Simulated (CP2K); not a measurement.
# HfTeS (P3m1) in CP2K: notebook

Aim: see how the results for HfTeS move with the level of theory and the settings. Levels: PBEsol, LDA, r2SCAN. Tasks: band structure.

Program: CP2K 2026.2. These are calculated values, not measurements. Logs are shortened: lines on timing, memory, paths and dates and some standing lists are left out, and cuts for length are marked.

### Step 1. The crystal as given

It takes space group P3m1 (No. 156, trigonal). Conventional cell: a = 3.815 Å, b = 3.815 Å, c = 6.606 Å, α = 90.00°, β = 90.00°, γ = 120.00°. Hf (site symmetry 3m) is surrounded by 3 S at 2.54 Å and 3 Te at 2.89 Å. Te (site symmetry 3m) is surrounded by 3 Hf at 2.89 Å. S (site symmetry 3m) is surrounded by 3 Hf at 2.54 Å.

The cell comes from a database or a generator and needn't be the stable form of this composition.

### Step 2. Band structure, PBEsol

hftes_bands.inp reads:

```
&GLOBAL
  PROJECT hftes_bands
  RUN_TYPE ENERGY_FORCE
  PRINT_LEVEL LOW
&END GLOBAL
&FORCE_EVAL
  METHOD QS
  STRESS_TENSOR ANALYTICAL
  &DFT
    BASIS_SET_FILE_NAME BASIS_MOLOPT_UZH
    POTENTIAL_FILE_NAME POTENTIAL_UZH
    &MGRID
      CUTOFF 450
      REL_CUTOFF 60
      NGRIDS 5
    &END MGRID
    &QS
      METHOD GPW
      EPS_DEFAULT 1.0E-9
    &END QS
    &KPOINTS
      SCHEME MONKHORST-PACK 8 8 4
      GAMMA_CENTERED T
      SYMMETRY T
      SYMMETRY_BACKEND SPGLIB
    &END KPOINTS
    &SCF
      SCF_GUESS ATOMIC
      EPS_SCF 1.0E-6
      MAX_SCF 100
      ADDED_MOS 15
      CHOLESKY OFF
      EPS_EIGVAL 1.0E-7
      &DIAGONALIZATION ON
        ALGORITHM STANDARD
      &END DIAGONALIZATION
      &MIXING ON
        METHOD BROYDEN_MIXING
        ALPHA 0.4
        BETA 1.5
        NBUFFER 8
      &END MIXING
      &SMEAR ON
        METHOD FERMI_DIRAC
        ELECTRONIC_TEMPERATURE 580.23
      &END SMEAR
    &END SCF
    &XC
      &XC_FUNCTIONAL
        &GGA_X_PBE_SOL
        &END GGA_X_PBE_SOL
        &GGA_C_PBE_SOL
        &END GGA_C_PBE_SOL
      &END XC_FUNCTIONAL
    &END XC
    &PRINT
      &KPOINTS ON
      &END KPOINTS
      &MULLIKEN ON
      &END MULLIKEN
      &MO ON
        ENERGIES T
        OCCUPATION_NUMBERS T
        &EACH
          QS_SCF 0
        &END EACH
        ADD_LAST NUMERIC
      &END MO
      &LOWDIN ON
      &END LOWDIN
      &HIRSHFELD ON
        SHAPE_FUNCTION DENSITY
      &END HIRSHFELD
      &BAND_STRUCTURE
        FILE_NAME bands.bs
        ADDED_MOS 6
        &KPOINT_SET
          UNITS B_VECTOR
          NPOINTS 8
          SPECIAL_POINT GAMMA 0.00000000 0.00000000 0.00000000
          SPECIAL_POINT M 0.50000000 0.00000000 0.00000000
          SPECIAL_POINT K 0.33333333 0.33333333 0.00000000
          SPECIAL_POINT GAMMA 0.00000000 0.00000000 0.00000000
          SPECIAL_POINT A 0.00000000 0.00000000 0.50000000
          SPECIAL_POINT L 0.50000000 0.00000000 0.50000000
          SPECIAL_POINT H 0.33333333 0.33333333 0.50000000
          SPECIAL_POINT A 0.00000000 0.00000000 0.50000000
        &END KPOINT_SET
        &KPOINT_SET
          UNITS B_VECTOR
          NPOINTS 8
          SPECIAL_POINT L 0.50000000 0.00000000 0.50000000
          SPECIAL_POINT M 0.50000000 0.00000000 0.00000000
        &END KPOINT_SET
        &KPOINT_SET
          UNITS B_VECTOR
          NPOINTS 8
          SPECIAL_POINT K 0.33333333 0.33333333 0.00000000
          SPECIAL_POINT H 0.33333333 0.33333333 0.50000000
        &END KPOINT_SET
      &END BAND_STRUCTURE
    &END PRINT
  &END DFT
  &SUBSYS
    &CELL
      ABC 3.8153823525 3.8153823525 6.6061161862
      ALPHA_BETA_GAMMA 90.0000000000 90.0000000000 119.9999999995
      PERIODIC XYZ
    &END CELL
    &COORD
      Hf  -0.0000000002 2.2028120284 0.1972687367
      Te  0.0000000000 0.0000000000 4.9375777778
      S   1.9076911765 1.1014060140 1.4712762779
    &END COORD
    &KIND Hf
      BASIS_SET TZVP-MOLOPT-PBE-GTH-q12
      POTENTIAL GTH-PBE-q12
    &END KIND
    &KIND Te
      BASIS_SET TZVP-MOLOPT-PBE-GTH-q6
      POTENTIAL GTH-PBE-q6
    &END KIND
    &KIND S
      BASIS_SET TZVP-MOLOPT-PBE-GTH-q6
      POTENTIAL GTH-PBE-q6
    &END KIND
    &PRINT
      &ATOMIC_COORDINATES ON
      &END ATOMIC_COORDINATES
      &CELL ON
      &END CELL
      &SYMMETRY ON
      &END SYMMETRY
    &END PRINT
  &END SUBSYS
  &PRINT
    &FORCES ON
    &END FORCES
    &STRESS_TENSOR ON
    &END STRESS_TENSOR
  &END PRINT
&END FORCE_EVAL
```

Potentials or basis: POTENTIAL_UZH Hf GTH-PBE-q12, Te GTH-PBE-q6, S GTH-PBE-q6; TZVP-MOLOPT-PBE-GTH basis.

Run with:

```
OMP_NUM_THREADS=2 cp2k.psmp -i hftes_bands.inp -o hftes_bands.out
```

hftes_bands.out:

```text

 CP2K| version string:                                       CP2K version 2026.2
 CP2K| Input file name                                           hftes_bands.inp

 GLOBAL| Force Environment number                                              1
 GLOBAL| Basis set file name                                    BASIS_MOLOPT_UZH
 GLOBAL| Potential file name                                       POTENTIAL_UZH
 GLOBAL| MM Potential file name                                     MM_POTENTIAL
 GLOBAL| Coordinate file name                                      __STD_INPUT__
 GLOBAL| Method name                                                        CP2K
 GLOBAL| Project name                                                hftes_bands
 GLOBAL| Run type                                                   ENERGY_FORCE
 GLOBAL| FFT library                                                       FFTW3
 GLOBAL| Diagonalization library                                       ScaLAPACK
 GLOBAL| Cholesky decomposition library                                ScaLAPACK
 GLOBAL| DGEMM library                                                      BLAS
 GLOBAL| Direct generalized diagonalization requested                          F
 GLOBAL| Matrix multiplication library                                 ScaLAPACK
 GLOBAL| Global print level                                                  LOW
 GLOBAL| Total number of message passing processes                             1
 GLOBAL| Number of threads for this process                                    2
 GLOBAL| CPU model name                                 Intel(R) Xeon(R) 6975P-C

 CELL| Volume [angstrom^3]:                                            83.282350
 CELL| Vector a [angstrom]:       3.815     0.000     0.000   |a| =     3.815382
 CELL| Vector b [angstrom]:      -1.908     3.304     0.000   |b| =     3.815382
 CELL| Vector c [angstrom]:       0.000     0.000     6.606   |c| =     6.606116
 CELL| Angle (b,c), alpha [degree]:                                    90.000000
 CELL| Angle (a,c), beta  [degree]:                                    90.000000
 CELL| Angle (a,b), gamma [degree]:                                   120.000000
 CELL| Numerically orthorhombic:                                              NO
 CELL| Periodicity                                                           XYZ

 CELL_REF| Volume [angstrom^3]:                                        83.282350
 CELL_REF| Vector a [angstrom     3.815     0.000     0.000   |a| =     3.815382
 CELL_REF| Vector b [angstrom    -1.908     3.304     0.000   |b| =     3.815382
 CELL_REF| Vector c [angstrom     0.000     0.000     6.606   |c| =     6.606116
 CELL_REF| Angle (b,c), alpha [degree]:                                90.000000
 CELL_REF| Angle (a,c), beta  [degree]:                                90.000000
 CELL_REF| Angle (a,b), gamma [degree]:                               120.000000
 CELL_REF| Numerically orthorhombic:                                          NO
 CELL_REF| Periodicity                                                       XYZ
[... 9 lines left out ...]
 TOTAL NUMBERS AND MAXIMUM NUMBERS

  Total number of            - Atomic kinds:                                   3
                             - Atoms:                                          3
                             - Shell sets:                                     3
                             - Shells:                                        25
                             - Primitive Cartesian functions:                 13
                             - Cartesian basis functions:                     77
                             - Spherical basis functions:                     69

  Maximum angular momentum of- Orbital basis functions:                        3
                             - Local part of the GTH pseudopotential:          2
                             - Non-local part of the GTH pseudopotential:      4

 MODULE QUICKSTEP: ATOMIC COORDINATES IN ANGSTROM

   Atom Kind Element         X             Y             Z       Z(eff)     Mass
      1    1 Hf   72     -0.000000      2.202812      0.197269  12.0000 178.4900
      2    2 Te   52      0.000000      0.000000      4.937578   6.0000 127.6000
      3    3 S    16      1.907691      1.101406      1.471276   6.0000  32.0650

 Crystal Symmetry Information
       International Symbol:                                                P3m1
       Point Group Symbol:                                                    3m
       Schoenflies Symbol:                                                 C3v^1
       Number of Symmetry Operations:                                          6

 SCF PARAMETERS         Density guess:                                    ATOMIC
[... 94 lines left out ...]
     9 Broy./Diag. 0.40E+00    0.7     0.00056869       -67.6780098346 -4.17E-03
    10 Broy./Diag. 0.40E+00    0.7     0.00031143       -67.6800053950 -2.00E-03
    11 Broy./Diag. 0.40E+00    0.7     0.00007054       -67.6803554749 -3.50E-04
    12 Broy./Diag. 0.40E+00    0.7     0.00014472       -67.6799896576  3.66E-04
    13 Broy./Diag. 0.40E+00    0.7     0.00000804       -67.6799102320  7.94E-05
    14 Broy./Diag. 0.40E+00    0.7     0.00000646       -67.6798712551  3.90E-05
    15 Broy./Diag. 0.40E+00    0.7     0.00000571       -67.6798665528  4.70E-06
    16 Broy./Diag. 0.40E+00    0.7     0.00000149       -67.6798630732  3.48E-06
    17 Broy./Diag. 0.40E+00    0.7     0.00000168       -67.6798601540  2.92E-06
    18 Broy./Diag. 0.40E+00    0.7     0.00000035       -67.6798601134  4.07E-08

  *** SCF run converged in    18 steps ***

  Electronic density on regular grids:        -23.9999999876        0.0000000124
  Core density on regular grids:               23.9999999651       -0.0000000349
  Total charge density on r-space grids:       -0.0000000226
  Total charge density g-space grids:          -0.0000000226

  Overlap energy of the core charge distribution:               0.00000000075000
  Self energy of the core charge distribution:               -114.23797505989205
  Core Hamiltonian energy:                                     24.09422765187999
  Hartree energy:                                              32.47434250801957
  Exchange-correlation energy:                                -10.01019890279179
  Electronic entropic energy:                                  -0.00025631141658
  Fermi energy:                                                 0.20364052737424

  Total energy:                                               -67.67986011336997
  Total energy (extrapolated to T->0):                        -67.67973195766169

 MO| EIGENVALUES AND OCCUPATION NUMBERS FOR K POINT 1
 MO|
 MO|  Index      Eigenvalue [a.u.]        Eigenvalue [eV]             Occupation
 MO|      1              -2.078143             -56.549141               2.000000
 MO|      2              -0.960796             -26.144602               2.000000
 MO|      3              -0.959580             -26.111508               2.000000
 MO|      4              -0.957613             -26.057978               2.000000
 MO|      5              -0.273585              -7.444622               2.000000
 MO|      6              -0.181519              -4.939389               2.000000
[... 455 lines left out ...]
 MO|     26               0.675735              18.387682               0.000000
 MO|     27               0.721787              19.640811               0.000000
 MO| Sum:                                                              24.000019
 MO| E(Fermi):            0.203641 a.u.          5.541341 eV

 [... the levels of further k-points ...]

 !-----------------------------------------------------------------------------!
                     Mulliken Population Analysis

 #  Atom  Element  Kind  Atomic population                           Net charge
       1     Hf       1         11.669956                              0.330044
       2     Te       2          5.887138                              0.112862
       3     S        3          6.442906                             -0.442906
 # Total charge                             24.000000                 -0.000000

 !-----------------------------------------------------------------------------!

 !-----------------------------------------------------------------------------!
                           Hirshfeld Charges

  #Atom  Element  Kind  Ref Charge     Population                    Net charge
      1       Hf     1      12.000         11.738                         0.262
      2       Te     2       6.000          6.077                        -0.077
      3       S      3       6.000          6.185                        -0.185

  Total Charge                                                            0.000
 !-----------------------------------------------------------------------------!

 LOWDIN POPULATION ANALYSIS

 #  Atom  Element  Kind  Atomic population                           Net charge
       1     Hf       1         13.657151                             -1.657151
       2     Te       2          4.860443                              1.139557
       3     S        3          5.482406                              0.517594
 # Total charge                             24.000000                 -0.000000

 KPOINTS| Band Structure Calculation
 KPOINTS| Number of k-point sets                                               3
 KPOINTS| Number of added MOs/bands                                            6
 KPOINTS| Number of k-points in set    1                                      57
 KPOINTS| In units of b-vector [2pi/Bohr]
 KPOINTS| Special point     1       GAMMA     0.000000     0.000000     0.000000
 KPOINTS| Special point     2           M     0.500000     0.000000     0.000000
 KPOINTS| Special point     3           K     0.333333     0.333333     0.000000
 KPOINTS| Special point     4       GAMMA     0.000000     0.000000     0.000000
 KPOINTS| Special point     5           A     0.000000     0.000000     0.500000
 KPOINTS| Special point     6           L     0.500000     0.000000     0.500000
 KPOINTS| Special point     7           H     0.333333     0.333333     0.500000
 KPOINTS| Special point     8           A     0.000000     0.000000     0.500000
 KPOINTS| Number of k-points in set    2                                       9
 KPOINTS| In units of b-vector [2pi/Bohr]
 KPOINTS| Special point     1           L     0.500000     0.000000     0.500000
 KPOINTS| Special point     2           M     0.500000     0.000000     0.000000
 KPOINTS| Number of k-points in set    3                                       9
 KPOINTS| In units of b-vector [2pi/Bohr]
 KPOINTS| Special point     1           K     0.333333     0.333333     0.000000
 KPOINTS| Special point     2           H     0.333333     0.333333     0.500000

 ENERGY| Total FORCE_EVAL ( QS ) energy [hartree]            -67.679859247968665

 FORCES| Atomic forces [hartree/bohr]
 FORCES|   Atom     x               y               z               |f|
 FORCES|      1  9.77575272E-11 -1.24802276E-08  4.57097701E-03   4.57097701E-03
 FORCES|      2 -1.02142673E-09 -1.53718798E-09 -4.51735925E-03   4.51735925E-03
 FORCES|      3  1.32701829E-09  1.37790351E-08 -1.20179536E-04   1.20179537E-04
 FORCES| Sum     4.03349083E-10 -2.38380565E-10 -6.65617704E-05
 FORCES| Total atomic force                                       6.65617704E-05

 STRESS| Analytical stress tensor [bar]
 STRESS|                        x                   y                   z
 STRESS|      x       -1.98482136129E+04   7.96233495069E-03  -7.04728642144E-03
 STRESS|      y        7.96233495069E-03  -1.98482919442E+04  -7.80434162363E-03
 STRESS|      z       -7.04728642144E-03  -7.80434162363E-03   9.04551299891E+02
 STRESS| 1/3 Trace                                            -1.29306514191E+04
 STRESS| Determinant                                           3.56350823401E+11

 STRESS| Eigenvectors and eigenvalues of the analytical stress tensor [bar]
 STRESS|                        1                   2                   3
 STRESS| Eigenvalues  -1.98482927453E+04  -1.98482128118E+04   9.04551299896E+02
 STRESS|      x          -0.100114905020      0.994975882016     -0.000000339583
 STRESS|      y           0.994975882016      0.100114905020     -0.000000376061
 STRESS|      z           0.000000340175      0.000000375526      1.000000000000
```

It took 16 s on 2 threads of Intel Xeon 6975P-C (Granite Rapids), shared host; peak memory 0.43 GiB.

Results:

| Item | Value |
| --- | --- |
| Free energy | -1841.6626 eV |
| Pressure | -1.3 GPa |
| Largest force | 0.235 eV/Å |
| Band gap on the k mesh | none (metal or under the smearing width) |
| Mulliken charges | Hf +0.33; Te +0.11; S -0.44 e |
| Hirshfeld charges | Hf +0.26; Te -0.08; S -0.18 e |

Forces on the atoms (eV/Å):
```
Hf   0.000  0.000  0.235
Te   0.000  0.000 -0.232
S    0.000  0.000 -0.006
```

Stress tensor (GPa, compression positive):
```
-1.98  0.00  0.00
 0.00 -1.98  0.00
 0.00  0.00  0.09
```

Levels at the corners of the path, in eV from the Fermi level:
```
point  band 8  band 9  band 10  band 11  band 12  band 13  band 14  band 15  band 16  band 17
    Γ   -3.86   -3.86    -1.21     0.09     0.09     0.74     0.74     1.40     3.10     4.27
    M   -4.06   -3.67    -3.53    -2.53    -1.40     0.12     2.39     2.47     3.79     4.69
    K   -4.78   -4.09    -3.19    -2.86    -2.55     1.37     1.72     2.49     3.65     4.45
    Γ   -3.86   -3.86    -1.21     0.09     0.09     0.74     0.74     1.40     3.10     4.27
    A   -3.85   -3.85    -2.76     0.01     0.01     0.72     0.72     1.65     4.27     4.57
    L   -4.47   -3.70    -3.24    -1.93    -1.30     0.00     2.36     2.48     3.64     4.32
    H   -4.83   -4.40    -3.18    -2.64    -2.45     1.38     1.66     1.90     4.05     5.38
    A   -3.85   -3.85    -2.76     0.01     0.01     0.72     0.72     1.65     4.27     4.57
    L   -4.47   -3.70    -3.24    -1.93    -1.30     0.00     2.36     2.48     3.64     4.32
    M   -4.06   -3.67    -3.53    -2.53    -1.40     0.12     2.39     2.47     3.79     4.69
    K   -4.78   -4.09    -3.19    -2.86    -2.55     1.37     1.72     2.49     3.65     4.45
    H   -4.83   -4.40    -3.18    -2.64    -2.45     1.38     1.66     1.90     4.05     5.38
```

Caveat: Mulliken charges move with the basis; the potentials were made for another functional, which shifts forces and pressure; spin-orbit coupling is left out, which moves the levels of the heavy elements; this functional lacks dispersion, which binds the layers, so the pressure and a relaxed spacing across them are unreliable; the basis of atomic orbitals isn't converged, which shifts pressures, moduli and gaps.

(Part 1 of 3 ends here.)
